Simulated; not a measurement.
# C8H14ClNOZr: a spread of methods and bases

Aim: run C8H14ClNOZr under a spread of inputs, and see what each costs and gives.

The runs use an electronic-structure code, Gaussian basis; the settings change from run to run.

## 1. The molecule

The structure was relaxed beforehand with PBE0-D4 in a triple-zeta def2 set. Zr takes a core potential in def2 sets; no spin-orbit term is included.

SMILES `C[O][Zr]1234([Cl])([N](C)C)[C@H]5[C@@H]1[C@@H]2[C@@H]3[C@H]54`, 26 atoms, charge 0, spin multiplicity 1.

Atoms are counted from 1 here; the program's logs count them from 0.

Bond lengths: C1–O2 1.388 Å, C1–H13 1.095 Å, C1–H14 1.097 Å, C1–H15 1.095 Å, O2–Zr3 1.913 Å, Zr3–Cl4 2.411 Å, Zr3–N5 2.031 Å, Zr3–C8 2.522 Å, Zr3–C9 2.517 Å, Zr3–C10 2.527 Å, Zr3–C11 2.559 Å, Zr3–C12 2.564 Å, N5–C6 1.441 Å, N5–C7 1.441 Å, C6–H16 1.099 Å, C6–H17 1.101 Å, C6–H18 1.092 Å, C7–H19 1.099 Å and more. Angles: O2–C1–H13 110.2°, O2–C1–H14 111.2°, O2–C1–H15 110.5°, H13–C1–H14 108.2°, H13–C1–H15 108.2°, H14–C1–H15 108.4°, C1–O2–Zr3 157.7°, O2–Zr3–Cl4 108.5°, O2–Zr3–N5 102.9°, O2–Zr3–C8 90.1°, O2–Zr3–C9 120.3°, O2–Zr3–C10 140.6°, O2–Zr3–C11 115.8°, O2–Zr3–C12 88.1°, Cl4–Zr3–N5 104.3°, Cl4–Zr3–C8 138.6°, Cl4–Zr3–C9 125.6°, Cl4–Zr3–C10 93.7° and more.

## 2. BLYP/def2-SVP

Set apart from the defaults: multiplicity 3, D3(BJ) with three-body dispersion, relativity set to scalar, high accuracy, the search for lower states set to full.

in.yaml reads:

```yaml
crystal:
  periodic: [false, false, false]
  atoms:
    - {symbol: C, position_ang: [-1.318674, -2.564189, -1.605802]}
    - {symbol: O, position_ang: [-0.914636, -1.263842, -1.335599]}
    - {symbol: Zr, position_ang: [0.224336, 0.144442, -0.719187]}
    - {symbol: Cl, position_ang: [0.967248, 1.416490, -2.627868]}
    - {symbol: N, position_ang: [-1.066774, 1.385944, 0.238244]}
    - {symbol: C, position_ang: [-2.438290, 1.107710, 0.580180]}
    - {symbol: C, position_ang: [-0.606268, 2.635831, 0.786674]}
    - {symbol: C, position_ang: [1.197906, -1.400831, 1.020464]}
    - {symbol: C, position_ang: [1.460283, -0.085084, 1.461301]}
    - {symbol: C, position_ang: [2.374692, 0.497144, 0.559969]}
    - {symbol: C, position_ang: [2.692196, -0.465667, -0.426709]}
    - {symbol: C, position_ang: [1.973437, -1.638007, -0.137126]}
    - {symbol: H, position_ang: [-2.363455, -2.705819, -1.308964]}
    - {symbol: H, position_ang: [-0.704964, -3.291136, -1.059652]}
    - {symbol: H, position_ang: [-1.234994, -2.776273, -2.676725]}
    - {symbol: H, position_ang: [-3.106568, 1.898488, 0.210275]}
    - {symbol: H, position_ang: [-2.583158, 1.042709, 1.669759]}
    - {symbol: H, position_ang: [-2.761996, 0.163608, 0.138171]}
    - {symbol: H, position_ang: [-1.208932, 3.476931, 0.416419]}
    - {symbol: H, position_ang: [0.429336, 2.838414, 0.495840]}
    - {symbol: H, position_ang: [-0.656735, 2.649714, 1.886842]}
    - {symbol: H, position_ang: [0.524421, -2.103983, 1.489475]}
    - {symbol: H, position_ang: [1.023424, 0.394078, 2.324732]}
    - {symbol: H, position_ang: [2.766688, 1.503045, 0.607055]}
    - {symbol: H, position_ang: [3.347979, -0.310495, -1.269905]}
    - {symbol: H, position_ang: [1.983498, -2.549219, -0.717852]}
basis:
  gaussian: {orbitals: def2-SVP}
magnetization: {spin_polarized: true, initial_magnetization: 2}
hamiltonian: {xc: {name: BLYP}, dispersion: d3bjatm, pseudopotentials: {relativity: scalar}}
accuracy: high
scf: {lower_state_search: full}
```

Command:

```sh
$ dft run in.yaml --threads 11 --pin off --events-out ev --progress --plain --max-ram 110592MiB --backend cpu
```

The log of the run, shortened:

```text
Functional definition: BLYP
  name "BLYP"
  cite "Becke, Phys. Rev. A 38, 3098 (1988) doi:10.1103/PhysRevA.38.3098"
  cite "Lee, Yang & Parr, Phys. Rev. B 37, 785 (1988) doi:10.1103/PhysRevB.37.785"
[...]
6478 factors; integrals over basis functions are off by at most 6.6e-8 eV
[...]
mean field -25885.24776799 eV, -951.2653098227 hartree, gradient 1.4e-8 eV, S^2 2.003960; 20 other end points of the search recorded, 0 dependent functions left out
reference -25885.24786027 eV, -951.2653132137 hartree; 54, 52 occupied and 205, 207 virtual orbitals, 6478 factors
Total energy: -25887.04058723 eV, -951.3311947144 hartree
Relativity: scalar
```

Run time: 81 s. Hardware: 11 threads of AMD EPYC 7R13, shared host; peak memory 3 GiB.

⟨S²⟩ 2.004.

## 3. PBEsol/def2-TZVPP

Set apart from the defaults: D3(BJ) with three-body dispersion, high accuracy.

in.yaml, as its differences from that of step 2:

```diff
@@ -30,6 +30,4 @@
 basis:
-  gaussian: {orbitals: def2-SVP}
-magnetization: {spin_polarized: true, initial_magnetization: 2}
-hamiltonian: {xc: {name: BLYP}, dispersion: d3bjatm, pseudopotentials: {relativity: scalar}}
+  gaussian: {orbitals: def2-TZVPP}
+hamiltonian: {xc: {name: PBEsol}, dispersion: d3bjatm}
 accuracy: high
-scf: {lower_state_search: full}
```

Command:

```sh
$ dft run in.yaml --threads 11 --pin off --events-out ev --progress --plain --max-ram 110592MiB --backend cuda --devices 0, --max-vram 75GiB
```

The log of the run:

```text
Functional definition: PBEsol
  name "PBEsol"
  cite "Perdew et al., Phys. Rev. Lett. 100, 136406 (2008) doi:10.1103/PhysRevLett.100.136406"
  cite "Perdew, Burke & Ernzerhof, Phys. Rev. Lett. 77, 3865 (1996) doi:10.1103/PhysRevLett.77.3865"
  parent pbesol
  exchange = pbesol_x
  correlation = pbesol_c
10944 factors; integrals over basis functions are off by at most 1.2e-7 eV
mean field evaluation 1: about -25746.6425 eV, gradient 1.3e2 eV
mean field evaluation 2: about -25527.4043 eV, gradient 3.3e2 eV
mean field evaluation 4: about -25779.4123 eV, gradient 5.2e1 eV
mean field evaluation 8: about -25784.7505 eV, gradient 9.2e-1 eV
mean field evaluation 16: about -25784.7310 eV, gradient 5.9e-3 eV
mean field evaluation 32: about -25784.7310 eV, gradient 5.1e-8 eV
mean field -25784.73096043 eV, -947.5713852773 hartree, gradient 5.1e-8 eV, S^2 0.000000; 0 other end points of the search recorded, 0 dependent functions left out
reference -25784.73096861 eV, -947.5713855780 hartree; 53, 53 occupied and 551, 551 virtual orbitals, 10944 factors
Total energy: -25785.13561997 eV, -947.5862562414 hartree
```

Run time: 11 s. Hardware: 1 × H100 with 11 threads of AMD EPYC 7R13, shared host; peak host memory 3 GiB.

## 4. r2SCANh/def2-SVP

This run has multiplicity 3, restricted open-shell orbitals, D3(BJ) dispersion.

in.yaml, as its differences from that of step 3:

```diff
@@ -30,4 +30,4 @@
 basis:
-  gaussian: {orbitals: def2-TZVPP}
-hamiltonian: {xc: {name: PBEsol}, dispersion: d3bjatm}
-accuracy: high
+  gaussian: {orbitals: def2-SVP}
+magnetization: {spin_polarized: false, initial_magnetization: 2}
+hamiltonian: {xc: {name: r2SCANh}, dispersion: d3bj}
```

Command:

```sh
$ dft run in.yaml --threads 11 --pin off --events-out ev --progress --plain --max-ram 110592MiB --backend cpu
```

The log of the run, shortened:

```text
Warning: the engine holds no damping parameters fitted to this dispersion correction and functional, so the run takes those fitted to r2scanh beside the three-body term, which d3bj leaves out (hamiltonian.dispersion, under Limitations)
Functional definition: r2SCANh
  name "r2SCANh"
  cite "Bursch, Neugebauer, Ehlert & Grimme, J. Chem. Phys. 156, 134105 (2022) doi:10.1063/5.0086040"
  cite "Furness, Kaplan, Ning, Perdew & Sun, J. Phys. Chem. Lett. 11, 8208 (2020) doi:10.1021/acs.jpclett.0c02405"
  cite "Furness, Kaplan, Ning, Perdew & Sun, J. Phys. Chem. Lett. 11, 9248 (2020) doi:10.1021/acs.jpclett.0c03077"
  parent r2scan
[...]
2647 factors; integrals over basis functions are off by at most 1.5e-3 eV
[...]
mean field -25845.07099922 eV, -949.7888408032 hartree, gradient 8.5e-6 eV, S^2 2.000000; 12 other end points of the search recorded, 0 dependent functions left out
reference -25845.07104091 eV, -949.7888423349 hartree; 54, 52 occupied and 205, 207 virtual orbitals, 2647 factors
Total energy: -25845.36344390 eV, -949.7995879469 hartree
```

It took 42 s on 11 threads of AMD EPYC 7R13, shared host; peak memory 1.7 GiB.

## 5. BHLYP/def2-TZVPD

Options: D3(BJ) dispersion, relativity set to none.

in.yaml, as its differences from that of step 4:

```diff
@@ -30,4 +30,4 @@
 basis:
-  gaussian: {orbitals: def2-SVP}
-magnetization: {spin_polarized: false, initial_magnetization: 2}
-hamiltonian: {xc: {name: r2SCANh}, dispersion: d3bj}
+  gaussian: {orbitals: def2-TZVPD}
+hamiltonian: {xc: {name: BHLYP}, dispersion: d3bj, pseudopotentials: {relativity: none}}
+output: {forces: true}
```

Command:

```sh
$ dft run in.yaml --threads 11 --pin off --events-out ev --progress --plain --max-ram 110592MiB --backend cuda --devices 0, --max-vram 75GiB
```

The log of the run, shortened:

```text
Functional definition: BHLYP
  name "BHLYP"
  cite "Becke, J. Chem. Phys. 98, 1372 (1993) doi:10.1063/1.464304"
  cite "Becke, Phys. Rev. A 38, 3098 (1988) doi:10.1103/PhysRevA.38.3098"
  cite "Lee, Yang & Parr, Phys. Rev. B 37, 785 (1988) doi:10.1103/PhysRevB.37.785"
[...]
3708 factors; their error is unknown
[...]
mean field -25864.90708295 eV, -950.5178034348 hartree, gradient 1.5e-5 eV, S^2 0.000000; 0 other end points of the search recorded, 0 dependent functions left out
[...]
reference -25864.90738698 eV, -950.5178146078 hartree; 53, 53 occupied and 532, 532 virtual orbitals, 3708 factors
Total energy: -25866.15254651 eV, -950.5635733762 hartree
Atom 0 at    -1.318674    -2.564189    -1.605802 Å, force    -0.082401    -0.142981    -0.047628 eV/Å
Atom 1 at    -0.914636    -1.263842    -1.335599 Å, force    -0.052169    -0.218466    -0.046943 eV/Å
[...]
Atom 16 at    -2.583158     1.042709     1.669759 Å, force     0.051247     0.013796    -0.300695 eV/Å
Atom 17 at    -2.761996     0.163608     0.138171 Å, force     0.096396     0.265037     0.124484 eV/Å
Atom 18 at    -1.208932     3.476931     0.416419 Å, force     0.169584    -0.236204     0.105524 eV/Å
Atom 19 at     0.429336     2.838414     0.495840 Å, force    -0.292148    -0.058661     0.089842 eV/Å
Atom 20 at    -0.656735     2.649714     1.886842 Å, force     0.020349    -0.016106    -0.307229 eV/Å
Atom 21 at     0.524421    -2.103983     1.489475 Å, force     0.217997     0.228272    -0.155619 eV/Å
Atom 22 at     1.023424     0.394078     2.324732 Å, force     0.137237    -0.154762    -0.293264 eV/Å
Atom 23 at     2.766688     1.503045     0.607055 Å, force    -0.131146    -0.327599    -0.014327 eV/Å
Atom 24 at     3.347979    -0.310495    -1.269905 Å, force    -0.217617    -0.051600     0.276389 eV/Å
Atom 25 at     1.983498    -2.549219    -0.717852 Å, force    -0.009614     0.298775     0.186970 eV/Å
Dipole moment:    -0.147233    -0.454357     0.608750 e Å
```

It took 3.4 s on 1 × H100 with 11 threads of AMD EPYC 7R13, shared host; peak host memory 1.4 GiB.

Largest force 0.359 eV/Å, dipole 3.72 D.

## 6. wPBEh/def2-mTZVPP

Set apart from the defaults: atoms shaken by 0.15 Å.

in.yaml reads:

```yaml
crystal:
  periodic: [false, false, false]
  atoms:
    - {symbol: C, position_ang: [-1.039330, -2.922115, -1.537440]}
    - {symbol: O, position_ang: [-0.781563, -1.294493, -1.185544]}
    - {symbol: Zr, position_ang: [0.303276, 0.104512, -0.427445]}
    - {symbol: Cl, position_ang: [0.729881, 1.330979, -2.670271]}
    - {symbol: N, position_ang: [-1.192789, 1.298903, 0.204175]}
    - {symbol: C, position_ang: [-2.375000, 0.985186, 0.645491]}
    - {symbol: C, position_ang: [-0.801597, 2.713431, 0.747781]}
    - {symbol: C, position_ang: [1.211888, -1.413491, 0.900081]}
    - {symbol: C, position_ang: [1.413723, 0.222746, 1.552448]}
    - {symbol: C, position_ang: [2.209497, 0.258679, 0.533245]}
    - {symbol: C, position_ang: [2.563204, -0.497119, -0.448213]}
    - {symbol: C, position_ang: [1.949423, -1.362158, -0.036837]}
    - {symbol: H, position_ang: [-2.486637, -2.765150, -1.279946]}
    - {symbol: H, position_ang: [-0.683628, -3.294419, -1.113845]}
    - {symbol: H, position_ang: [-0.922899, -2.710506, -2.506590]}
    - {symbol: H, position_ang: [-3.040633, 2.006223, 0.158939]}
    - {symbol: H, position_ang: [-2.735888, 1.058887, 1.712008]}
    - {symbol: H, position_ang: [-2.511821, 0.367372, -0.046549]}
    - {symbol: H, position_ang: [-1.182717, 3.198109, 0.448152]}
    - {symbol: H, position_ang: [0.581902, 2.644212, 0.733995]}
    - {symbol: H, position_ang: [-0.755579, 2.790073, 1.694205]}
    - {symbol: H, position_ang: [0.458165, -2.464439, 1.443585]}
    - {symbol: H, position_ang: [0.991826, 0.443882, 2.624708]}
    - {symbol: H, position_ang: [2.868081, 1.527074, 0.614742]}
    - {symbol: H, position_ang: [3.412734, -0.256301, -1.465487]}
    - {symbol: H, position_ang: [2.212161, -2.365977, -0.704163]}
basis:
  gaussian: {orbitals: def2-mTZVPP}
hamiltonian: {xc: {name: wPBEh}}
```

Launched as before.

The log of the run, shortened:

```text
Functional definition: wPBEh
  name "wPBEh"
  cite "Heyd, Scuseria & Ernzerhof, J. Chem. Phys. 118, 8207 (2003) doi:10.1063/1.1564060"
  cite "Krukau, Vydrov, Izmaylov & Scuseria, J. Chem. Phys. 125, 224106 (2006) doi:10.1063/1.2404663"
  cite "Heyd & Scuseria, J. Chem. Phys. 120, 7274 (2004) doi:10.1063/1.1668634"
  cite "Ernzerhof & Perdew, J. Chem. Phys. 109, 3313 (1998) doi:10.1063/1.476928"
  cite "Perdew, Burke & Ernzerhof, Phys. Rev. Lett. 77, 3865 (1996) doi:10.1103/PhysRevLett.77.3865"
  parent pbe
[...]
3244 factors; their error is unknown
189 factors; integrals over basis functions are off by at most 2.7e-7 eV
[...]
mean field -25821.04389525 eV, -948.9058610182 hartree, gradient 4.9e-5 eV, S^2 0.000000; 0 other end points of the search recorded, 0 dependent functions left out
reference -25821.04398246 eV, -948.9058642231 hartree; 53, 53 occupied and 277, 277 virtual orbitals, 3244 factors
Total energy: -25821.04398246 eV, -948.9058642231 hartree
```

Wall time 2 s (1 × H100 with 11 threads of AMD EPYC 7R13, shared host); peak host memory 0.97 GiB.

[end of part 1 of 2]
